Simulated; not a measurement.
# HF on ZnO (100)

This session takes ZnO and sets out to adsorb HF from several starts and take the binding apart.

Program: an electronic-structure code. Level of theory: DFT PBE, scalar-relativistic, plane waves, PAW. These are calculated values, not measurements.

2 further runs of the same task are left out: 2 set aside as unsound or not needed.

## 1. The system as given

It takes space group Pm (No. 6, monoclinic). The conventional cell has a = 5.293 Å, b = 3.279 Å, c = 22.627 Å, α = 90.00°, β = 90.00°, γ = 90.00°. Zn (site symmetry m) is surrounded by 3 O at 2.00 to 2.01 Å. Around O (site symmetry m) lie 3 Zn at 2.00 to 2.01 Å. Zn (site symmetry m) has 4 O at 2.00 to 2.01 Å as nearest neighbours. O (site symmetry m) is surrounded by 4 Zn at 2.00 to 2.01 Å. Zn (site symmetry m) is surrounded by 4 O at 1.98 to 2.01 Å. O (site symmetry m) has 4 Zn at 1.97 to 2.01 Å as nearest neighbours. Zn (site symmetry m) has 4 O at 1.97 to 2.06 Å as nearest neighbours. O (site symmetry m) is surrounded by 4 Zn at 1.98 to 2.10 Å. Only part of the 12 independent sites is listed.

Coordinates:

```xyz
24
Lattice="6.5590 0.0000 0.0000 0.0000 5.2931 0.0000 0.0000 0.0000 22.6269" Properties=species:S:1:pos:R:3 pbc="T T T"
Zn    3.2795    5.2852    8.0000
Zn    0.0000    5.2852    8.0000
O     3.2795    3.2786    8.0000
O     0.0000    3.2786    8.0000
Zn    4.9192    2.6386    8.9467
Zn    1.6397    2.6386    8.9467
O     4.9192    0.6320    8.9467
O     1.6397    0.6320    8.9467
Zn    4.9192    5.2852   10.8401
Zn    1.6397    5.2852   10.8401
O     4.9192    3.2786   10.8401
O     1.6397    3.2786   10.8401
Zn    0.0000    2.6144   11.7128
Zn    3.2795    2.6144   11.7128
O     0.0000    0.6203   11.7612
O     3.2795    0.6203   11.7612
Zn    0.0000    5.2666   13.7626
Zn    3.2795    5.2666   13.7626
O     0.0000    3.2681   13.6676
O     3.2795    3.2681   13.6676
Zn    1.6397    2.4292   14.2665
Zn    4.9192    2.4292   14.2665
O     1.6397    0.5913   14.5732
O     4.9192    0.5913   14.5732
```

Planes are indexed in the bulk's conventional cell (P6_3mc (No. 186)), a = 3.279 Å, b = 3.279 Å, c = 5.293 Å, α = 90.00°, β = 90.00°, γ = 120.00°.

It is a (100) slab, 6.6 Å thick as cut, with 16 Å of vacuum, in a 2×1 surface cell; its outer planes are ZnO (top) and ZnO (bottom). An earlier relaxation, lower half held, gave -46637.7607 eV, gap on the mesh 0.71 eV, ionisation potential 5.65 eV (top face), 5.15 eV (bottom face), electron affinity 4.94 eV (top face), 4.44 eV (bottom face), dipole along +c -0.096 e·Å per cell.

## 2. HF, flat, over a bridge (O-Zn) site

File input.yaml:

```yaml
crystal:
  lattice:
    - [6.5589506404, 0.0, 0.0]
    - [0.0, 5.2931304652, 0.0]
    - [0.0, 0.0, 24.6269208562]
  atoms:
    - { symbol: Zn, position: [0.5, 0.9984973118, 0.3248477569] }
    - { symbol: Zn, position: [0.0, 0.9984973118, 0.3248477569] }
    - { symbol: O, position: [0.5, 0.6194026882, 0.3248477569] }
    - { symbol: O, position: [0.0, 0.6194026882, 0.3248477569] }
    - { symbol: Zn, position: [0.75, 0.4984973118, 0.3632895493] }
    - { symbol: Zn, position: [0.25, 0.4984973118, 0.3632895493] }
    - { symbol: O, position: [0.75, 0.1194026882, 0.3632895493] }
    - { symbol: O, position: [0.25, 0.1194026882, 0.3632895493] }
    - { symbol: Zn, position: [0.75, 0.9984973118, 0.4401731342] }
    - { symbol: Zn, position: [0.25, 0.9984973118, 0.4401731342] }
    - { symbol: O, position: [0.75, 0.6194026882, 0.4401731342] }
    - { symbol: O, position: [0.25, 0.6194026882, 0.4401731342] }
    - { symbol: Zn, position: [0.0, 0.4939173411, 0.4756101747] }
    - { symbol: Zn, position: [0.5, 0.4939173411, 0.4756101747] }
    - { symbol: O, position: [0.0, 0.1171899302, 0.4775735538] }
    - { symbol: O, position: [0.5, 0.1171899302, 0.4775735538] }
    - { symbol: Zn, position: [0.0, 0.9949963567, 0.5588436288] }
    - { symbol: Zn, position: [0.5, 0.9949963567, 0.5588436288] }
    - { symbol: O, position: [0.0, 0.6174182997, 0.5549873519] }
    - { symbol: O, position: [0.5, 0.6174182997, 0.5549873519] }
    - { symbol: Zn, position: [0.25, 0.4589359628, 0.5793035093] }
    - { symbol: Zn, position: [0.75, 0.4589359628, 0.5793035093] }
    - { symbol: O, position: [0.25, 0.1117111678, 0.5917587042] }
    - { symbol: O, position: [0.75, 0.1117111678, 0.5917587042] }
    - { symbol: F, position: [0.25, 0.2853235653, 0.69083727] }
    - { symbol: H, position: [0.3253187494, 0.4341849593, 0.69083727] }
basis:
  ecutwfc: 420
kpoints:
  mp_grid: { grid: [3, 3, 1] }
hamiltonian:
  xc: pbe
scf:
  occupations: { method: gaussian, width: 0.05 }
output:
  forces: true
  eigenvalues: true
relax:
  adjacent_minimum: "off"
  f_tol: 0.04
  max_steps: 100
  constraints: [{ sites: [0, 1, 2, 3, 4, 5, 6, 7, 8, 9, 10, 11] }]
efield:
  axis: 3
  dipole_correction: true
  ramp_width: 0.04
```

The run is started by

```
$ dft run input.yaml --threads 4 --pin off --max-ram 10240MiB --backend cpu --events-out ev --progress --plain --runs-dir out
```

Log:

```text
Warning: RAYON_NUM_THREADS=4 ignored (pool sized by the plan → 4); use --threads N
Engine: dft, aarch64-unknown-linux-gnu
Pseudopotentials: kind: paw
Pseudopotential: Zn, paw, valence charge 12, recommended cutoff 420 eV (normal), Zn.paw
Pseudopotential: O, paw, valence charge 6, recommended cutoff 420 eV (normal), O.paw
Pseudopotential: F, paw, valence charge 7, recommended cutoff 420 eV (normal), F.paw
Pseudopotential: H, paw, valence charge 1, recommended cutoff 420 eV (normal), H.paw
Functional definition: PBE
  parameter kappa = 0.804
  parameter beta = 0.06672455060314922
  exchange = pbe_x(kappa = kappa, mu = beta*pi^2/3)
  correlation = pbe_c(beta = beta)
Crystal: 26 atoms, lattice volume = 854.982 Å³
Basis set: ecut = 420 eV, 16695 PW (Γ), exchange–correlation on 90×72×360 points (8 copies of the dense FFT grid, shifted against one another)
Bands: 138, of which v1, the nominal top of the filled ones, is band 112 counted from 1 (111 counted from 0)
Symmetry: 1 space group operations
Space group: P1 (ITA 1), of the structure as read, at distance tolerance 9.5e-5 Å
k-points: 5 of 9 (time reversal used)
Non-local potential: Zn, projectors of the file, l = 0: 2, l = 1: 2, l = 2: 3, l = 3: 1
Non-local potential: O, projectors of the file, l = 0: 2, l = 1: 2, l = 2: 1
Non-local potential: F, projectors of the file, l = 0: 2, l = 1: 2, l = 2: 1
Non-local potential: H, projectors of the file, l = 0: 2, l = 1: 1
PAW form: soft (Blöchl's): semilocal exchange-correlation on the pseudo side does not see the compensation charge
PAW one-centre angular grid: Zn, 590 points (default); XC on 64 Gauss nodes
PAW one-centre angular grid: O, 110 points (default); XC on 64 Gauss nodes
PAW one-centre angular grid: F, 110 points (default); XC on 64 Gauss nodes
PAW one-centre angular grid: H, 110 points (default); XC on 64 Gauss nodes
Initial density: superposition of atomic densities (neutral atoms: chi_scale 0, normalization atom), corrected by the library's trained network
Initial wavefunctions: pseudopotential atomic-orbital guess
Functional: x = pbe(κ = 0.804, μ = 0.2195149727645171), c = pbe(β = 0.06672455060314922)
SCF iter   1: F=—  HF=-47461.757798 eV  |F-HF|=—  |Δ(HF+E_count)|=         —  Δρ=1.61e-3  dr2=3.75e-2  ethr=1.77e-3  p=-0.103 e·Å  D=-2.18e-2 V/Å  ΔV_dip=0.54 eV  dr2_dipole=1.20e-3  V_vac-E_F(+/−)=5.29/4.75 eV  ⟨swp⟩=7.0  Hψ=3065  notcnv=0  defer=77
efield: sawtooth ramp at fractional position 0.9878 (placed from the atoms, in the widest stretch of the axis that holds none; the zero of the levels goes with the place), width 0.0400; the density the first Hamiltonian is built on has a dipole p = -0.103 e·Å; the dipole correction subtracts the counter field D = -2.18e-2 V/Å, which shifts the + side's vacuum level by +0.54 eV against the − side's; the planar-averaged density in the ramp window peaks in size at 7.4e-6 e/Å³
preconditioner: auto → Resta (q_TF=auto, 2.182 Å⁻¹)  ε∞=3.7  [insulator: Δε(μ)=0.658 eV  Ē_g=11.629 eV  σ=0.050 eV  W_gap=1.00  n_scr=146 (ndim 8)  ℏωp=19.0 eV  f_vac=0.609  D(μ)=0.00/eV (n_scr^D=0)  ε∞_Penn≈3.7  vacuum switching on, ρ_ref=9.8e-3 e/Å³]
SCF iter   2: F=—  HF=-47461.759664 eV  |F-HF|=—  |Δ(HF+E_count)|=   1.87e-3  Δρ=8.08e-4  dr2=7.22e-3  ethr=1.68e-5  p=-0.094 e·Å  D=-1.98e-2 V/Å  ΔV_dip=0.49 eV  dr2_dipole=1.29e-5  V_vac-E_F(+/−)=5.26/4.77 eV  ⟨swp⟩=2.0  Hψ=1331  notcnv=0  defer=101
SCF iter   3: F=—  HF=-47461.759267 eV  |F-HF|=—  |Δ(HF+E_count)|=   3.97e-4  Δρ=5.25e-4  dr2=2.98e-3  ethr=3.22e-6  p=-0.079 e·Å  D=-1.66e-2 V/Å  ΔV_dip=0.41 eV  dr2_dipole=4.98e-5  V_vac-E_F(+/−)=5.20/4.79 eV  ⟨swp⟩=2.0  Hψ=1147  notcnv=0  defer=101
SCF iter   4: F=—  HF=-47461.758911 eV  |F-HF|=—  |Δ(HF+E_count)|=   3.56e-4  Δρ=1.35e-4  dr2=1.37e-4  ethr=1.33e-6  p=-0.073 e·Å  D=-1.54e-2 V/Å  ΔV_dip=0.38 eV  dr2_dipole=7.96e-7  V_vac-E_F(+/−)=5.17/4.80 eV  ⟨swp⟩=2.0  Hψ=1147  notcnv=0  defer=101
SCF iter   5: F=—  HF=-47461.758985 eV  |F-HF|=—  |Δ(HF+E_count)|=   7.37e-5  Δρ=1.07e-4  dr2=7.96e-5  ethr=6.12e-8  p=-0.071 e·Å  D=-1.51e-2 V/Å  ΔV_dip=0.37 eV  dr2_dipole=2.10e-7  V_vac-E_F(+/−)=5.17/4.80 eV  ⟨swp⟩=2.0  Hψ=1185  notcnv=0  defer=101
SCF iter   6: F=-47461.758978 eV  HF=-47461.758976 eV  |F-HF|=1.88e-6  |Δ(HF+E_count)|=   8.73e-6  Δρ=2.71e-5  dr2=5.05e-6  ethr=1.79e-8  p=-0.071 e·Å  D=-1.50e-2 V/Å  ΔV_dip=0.37 eV  dr2_dipole=8.03e-8  V_vac-E_F(+/−)=5.16/4.80 eV  ⟨swp⟩=18.0  Hψ=4532  notcnv=0
SCF 1 converged in 6 iterations: F = -47461.758978 eV  dr2 = 5.05e-6
relax step   1: F+E_penalty+E_count = -47461.75897802 eV  Δ(F+E_penalty+E_count) = +0.000e0 eV  max|allowed force component| = 4.918e-1 eV/Å  Δτ_max = 0.0000 Å  (6 SCF iters, dr2 threshold 4.00e-5 eV, accepted)
[... from here on, the SCF cycles and remarks between the steps are left out, and one step in 2 is shown ...]
relax step   2: F+E_penalty+E_count = -47461.87600170 eV  Δ(F+E_penalty+E_count) = -1.170e-1 eV  max|allowed force component| = 5.861e-1 eV/Å  Δτ_max = 0.1939 Å  (6 SCF iters, dr2 threshold 1.51e-5 eV, accepted)
relax step   4: F+E_penalty+E_count = -47461.94587574 eV  Δ(F+E_penalty+E_count) = -3.807e-2 eV  max|allowed force component| = 1.543e0 eV/Å  Δτ_max = 0.1942 Å  (6 SCF iters, dr2 threshold 1.00e-4 eV, accepted)
relax step   6: F+E_penalty+E_count = -47462.03019485 eV  Δ(F+E_penalty+E_count) = -2.685e-2 eV  max|allowed force component| = 1.181e-1 eV/Å  Δτ_max = 0.1976 Å  (6 SCF iters, dr2 threshold 5.74e-5 eV, accepted)
relax step   8: F+E_penalty+E_count = -47462.06853180 eV  Δ(F+E_penalty+E_count) = -1.907e-2 eV  max|allowed force component| = 5.784e-2 eV/Å  Δτ_max = 0.1988 Å  (9 SCF iters, accepted)
relax step  10: F+E_penalty+E_count = -47462.10120827 eV  Δ(F+E_penalty+E_count) = -1.658e-2 eV  max|allowed force component| = 6.079e-1 eV/Å  Δτ_max = 0.1984 Å  (5 SCF iters, dr2 threshold 2.55e-5 eV, accepted)
relax step  12: F+E_penalty+E_count = -47462.15520882 eV  Δ(F+E_penalty+E_count) = -3.041e-2 eV  max|allowed force component| = 9.402e-1 eV/Å  Δτ_max = 0.1949 Å  (6 SCF iters, dr2 threshold 1.00e-4 eV, accepted)
relax step  14: F+E_penalty+E_count = -47462.25211884 eV  Δ(F+E_penalty+E_count) = -4.949e-2 eV  max|allowed force component| = 3.946e-1 eV/Å  Δτ_max = 0.2000 Å  (6 SCF iters, dr2 threshold 1.00e-4 eV, accepted)
relax step  16: F+E_penalty+E_count = -47462.37083493 eV  Δ(F+E_penalty+E_count) = -6.465e-2 eV  max|allowed force component| = 7.048e-1 eV/Å  Δτ_max = 0.1951 Å  (6 SCF iters, dr2 threshold 5.99e-5 eV, accepted)
relax step  18: F+E_penalty+E_count = -47462.56792844 eV  Δ(F+E_penalty+E_count) = -1.091e-1 eV  max|allowed force component| = 3.240e-1 eV/Å  Δτ_max = 0.1954 Å  (6 SCF iters, dr2 threshold 1.00e-4 eV, accepted)
relax step  20: F+E_penalty+E_count = -47462.80815645 eV  Δ(F+E_penalty+E_count) = -1.618e-1 eV  max|allowed force component| = 5.537e-1 eV/Å  Δτ_max = 0.1953 Å  (6 SCF iters, dr2 threshold 6.21e-5 eV, accepted)
relax step  22: F+E_penalty+E_count = -47463.04417641 eV  Δ(F+E_penalty+E_count) = -1.112e-1 eV  max|allowed force component| = 4.419e-1 eV/Å  Δτ_max = 0.1948 Å  (6 SCF iters, dr2 threshold 1.00e-4 eV, accepted)
relax step  24: F+E_penalty+E_count = -47463.25796036 eV  Δ(F+E_penalty+E_count) = -1.211e-1 eV  max|allowed force component| = 8.850e-1 eV/Å  Δτ_max = 0.1949 Å  (6 SCF iters, dr2 threshold 1.00e-4 eV, accepted)
relax step  26: F+E_penalty+E_count = -47463.34456043 eV  Δ(F+E_penalty+E_count) = -1.878e-2 eV  max|allowed force component| = 4.463e-1 eV/Å  Δτ_max = 0.0584 Å  (6 SCF iters, dr2 threshold 1.77e-5 eV, accepted)
relax step  28: F+E_penalty+E_count = -47463.35511566 eV  Δ(F+E_penalty+E_count) = -8.041e-3 eV  max|allowed force component| = 2.557e-2 eV/Å  Δτ_max = 0.0403 Å  (5 SCF iters, dr2 threshold 1.00e-4 eV, accepted)
relax step  29: F+E_penalty+E_count = -47463.35512500 eV  Δ(F+E_penalty+E_count) = -9.343e-6 eV  max|allowed force component| = 2.553e-2 eV/Å  Δτ_max = 0.0000 Å  (5 SCF iters, accepted)
SCF converged after 5 iterations
Free energy (F): -47463.355125 eV
Harris-Foulkes:  -47463.355125 eV  (|F-HF|=3.13e-10)
Internal energy: -47463.355125 eV  (E = F + TS)
E sigma→0 (E₀):  -47463.355125 eV
Fermi energy:    -1.082503 eV
Dipole field:    D = -0.067337 V/Å  (p = -0.318163 e·Å, saw-weighted, corrected)
Work function:   Φ+ = 6.4581 eV   Φ− = 4.7998 eV
Levels:          The Fermi level and band energies are counted from a zero that moves with the ramp; work functions are not
--- Per-component energies (eV) ---
  E_band       = -1590.657703
  E_kinetic    = 3872.590661
  E_local      = -252191.226851  (includes V_loc(G=0)·N_el)
  E_nonlocal   = 8082.570083
  E_hartree    = 122921.838874
  E_xc         = -2600.645642
  E_vxc        = -1841.881358  (∫ρ·V_xc dr)
  E_paw        = -24081.403760  (= ΣΔE_a)
  E_vpaw       = -5340.714463  (= ΣTr[D̂ρ^β])
  E_aug_tail   = 0.025570  (compensation charges beyond the density's cutoff)
  E_efield     = 0.010712  (sawtooth field / dipole correction)
  E_vefield    = -15.681503  (∫n·V_field dr)
  E_ewald      = 96532.885229
  E_smearing   = -0.000000  (= −TS)
  E_closure    = -0.000000  (closes the sum)
  Σ components = -47463.355125   (vs F -47463.355125, Δ=0.00e0)
--- Forces (eV/Å), atoms counted from 1 ---
  atom   1  Zn    -0.00523858    -1.38303686     1.17832757
  atom   2  Zn     0.00524160    -1.38303917     1.17832539
  atom   3  O      0.00069065     0.74720799     0.20947000
  atom   4  O     -0.00069361     0.74721016     0.20946646
  atom   5  Zn     0.00001408     0.68247024    -0.83843721
  atom   6  Zn    -0.00000878     0.67912034    -0.85332988
  atom   7  O     -0.00000321     0.06744375    -0.94567767
  atom   8  O     -0.00002006     0.06836951    -0.97396708
  atom   9  Zn    -0.00004034    -0.17145040     0.19791226
  atom  10  Zn    -0.00004815    -0.20847982     0.15410786
  atom  11  O      0.00017047     0.04756146     0.32747493
  atom  12  O     -0.00005351     0.09953257     0.16564830
  atom  13  Zn     0.00254134     0.00003352    -0.00784579
  atom  14  Zn    -0.00269141    -0.00035062    -0.00846433
  atom  15  O     -0.00558042    -0.00232386     0.01214346
  atom  16  O      0.00534084    -0.00251656     0.01244930
  atom  17  Zn     0.00095678     0.00279239    -0.00993049
  atom  18  Zn    -0.00008074     0.00315710    -0.01027884
  atom  19  O      0.00855471     0.00464624     0.01375764
  atom  20  O     -0.00828775     0.00536447     0.01399454
  atom  21  Zn    -0.00216653     0.00771893    -0.01093306
  atom  22  Zn     0.00097952    -0.01129617    -0.02048190
  atom  23  O      0.00028397    -0.01308517     0.00978463
  atom  24  O     -0.00024021    -0.00651246     0.00527149
  atom  25  F      0.00024502     0.00844883     0.01672515
  atom  26  H      0.00013376     0.01101465    -0.02552766
  max |Σ_I F_I| component: 1.49e-5 eV/Å
--- Band table (eV; the first three rows and the last of 5) ---
[... 4 lines left out ...]
--- Relaxed structure (29 steps of the walk, 29 accepted, 0 SCFs on fresh bases) ---
  F+E_penalty+E_count = -47463.35512500 eV   max|allowed force component| = 2.553e-2 eV/Å
  atoms:
    - { symbol: Zn, position: [0.5, 0.9984973118, 0.32484775689999995] }
    - { symbol: Zn, position: [0.0, 0.9984973118, 0.32484775689999995] }
    - { symbol: O, position: [0.5, 0.6194026882, 0.32484775689999995] }
    - { symbol: O, position: [0.0, 0.6194026882, 0.32484775689999995] }
    - { symbol: Zn, position: [0.75, 0.49849731179999995, 0.36328954929999996] }
    - { symbol: Zn, position: [0.25, 0.49849731179999995, 0.36328954929999996] }
    - { symbol: O, position: [0.75, 0.11940268819999998, 0.36328954929999996] }
    - { symbol: O, position: [0.25, 0.11940268819999998, 0.36328954929999996] }
    - { symbol: Zn, position: [0.75, 0.9984973118, 0.4401731341999999] }
    - { symbol: Zn, position: [0.25, 0.9984973118, 0.4401731341999999] }
    - { symbol: O, position: [0.75, 0.6194026882, 0.4401731341999999] }
    - { symbol: O, position: [0.25, 0.6194026882, 0.4401731341999999] }
    - { symbol: Zn, position: [0.0020134739827581375, 0.49907208145783777, 0.47734271014953844] }
    - { symbol: Zn, position: [0.4979908007500382, 0.4990785030428528, 0.4773409919477517] }
    - { symbol: O, position: [0.0011637078781527642, 0.11957240940251747, 0.47774194310149526] }
    - { symbol: O, position: [0.4988352181425173, 0.11957826739062996, 0.47774108819569694] }
    - { symbol: Zn, position: [-0.008561425100628437, 0.9973185448757727, 0.5561272098142547] }
    - { symbol: Zn, position: [0.5084882616346506, 0.9973270841624539, 0.5561292462044718] }
    - { symbol: O, position: [0.003987413007390921, 0.6215354268654465, 0.5550474659922712] }
    - { symbol: O, position: [0.49600897363834995, 0.6215352285038659, 0.5550435004442945] }
    - { symbol: Zn, position: [0.25004013502415084, 0.5090190932750552, 0.5987235448697893] }
    - { symbol: Zn, position: [0.749993698801086, 0.47649600662206404, 0.5803288142366503] }
    - { symbol: O, position: [0.24996795615817088, 0.13200193223165785, 0.5934738869604234] }
    - { symbol: O, position: [0.7499705652312162, 0.12551429660535618, 0.5908791348459862] }
    - { symbol: F, position: [0.24996671169205054, 0.7477762800871367, 0.6557311341504451] }
    - { symbol: H, position: [0.2499617138134218, 1.0178880471299847, 0.6266834611490316] }
```

Wall time 13 min (4 threads of Arm Neoverse V2, shared host); peak memory 2.5 GiB.

Relaxation path:

| step | E - E(step 1) (eV/cell) | largest force component (eV/Å) |
| --- | --- | --- |
| 1 | 0.0000 | 0.4918 |
| 2 | -0.1170 | 0.5861 |
| 3 | -0.1488 | 1.3703 |
| 4 | -0.1869 | 1.5434 |
| 5 | -0.2444 | 0.6080 |
| 6 | -0.2712 | 0.1181 |
| 7 | -0.2905 | 0.0857 |
| 8 | -0.3096 | 0.0578 |
| 9 | -0.3257 | 0.2369 |
| 10 | -0.3422 | 0.6079 |
| 11 | -0.3658 | 0.7201 |
| 12 | -0.3962 | 0.9402 |
| 13 | -0.4437 | 0.8185 |
| 14 | -0.4931 | 0.3946 |
| 15 | -0.5472 | 0.5076 |
| 16 | -0.6119 | 0.7048 |
| 17 | -0.6998 | 0.5747 |
| 18 | -0.8089 | 0.3240 |
| 19 | -0.8874 | 0.4419 |
| 20 | -1.0492 | 0.5537 |
| 21 | -1.1740 | 0.7211 |
| 22 | -1.2852 | 0.4419 |
| 23 | -1.3779 | 0.9430 |
| 24 | -1.4990 | 0.8850 |
| 25 | -1.5668 | 0.3429 |
| 26 | -1.5856 | 0.4463 |
| 27 | -1.5881 | 0.3913 |
| 28 | -1.5961 | 0.0256 |
| 29 | -1.5961 | 0.0255 |

Step 1 is the start.

The cell repeats along c, and a dipole correction in the vacuum removes the field between the copies.

Atoms 1, 2, 3, 4, 5, 6, 7, 8, 9, 10, 11, 12 (counted from 1; the input counts from 0) are held at their places.

Read from this run: gap on the mesh 0.71 eV; ionisation potential 6.81 eV (top face), 5.16 eV (bottom face); electron affinity 6.10 eV (top face), 4.44 eV (bottom face); dipole along +c -0.318 e·Å per cell.

Plane-averaged electrostatic potential energy of an electron across the slab, counted from the valence-band top:

z (Å), V (eV) and a bar:
```
     2.19       5.16 ###########################
     2.46       5.16 ###########################
     3.01       5.16 ###########################
     3.28       5.16 ###########################
     3.83       5.16 ###########################
     4.10       5.16 ###########################
     4.65       5.15 ###########################
     4.93       5.15 ###########################
     5.47       5.14 ###########################
     5.75       5.12 ###########################
     6.29       5.01 ##########################
     6.57       4.83 ##########################
     7.11       3.48 #######################
     7.39       0.84 ##################
     7.94      -5.61 ####
     8.21      -6.50 ###
     8.76      -6.47 ###
     9.03      -5.57 ####
     9.30      -3.05 ##########
     9.85       2.30 #####################
    10.12       1.25 ###################
    10.67      -5.22 #####
    10.95      -6.72 ##
    11.49      -7.04 #
    11.77      -6.25 ###
    12.31      -0.60 ###############
    12.59       2.07 ####################
    13.13      -0.86 ##############
    13.41      -4.58 #######
    13.96      -7.75 
    14.23      -7.57 
    14.78      -4.32 #######
    15.05      -1.04 ##############
    15.32       1.84 ####################
    15.87       3.70 ########################
    16.14       4.04 ########################
    16.69       5.92 ############################
    16.97       6.59 ##############################
    17.51       6.78 ##############################
    17.79       6.80 ##############################
    18.33       6.81 ##############################
    18.61       6.81 ##############################
    19.15       6.81 ##############################
    19.43       6.81 ##############################
    19.98       6.81 ##############################
    20.25       6.81 ##############################
    20.80       6.81 ##############################
    21.07       6.81 ##############################
    21.62       6.81 ##############################
    21.89       6.81 ##############################
```

(Part 1 of 4 ends here.)
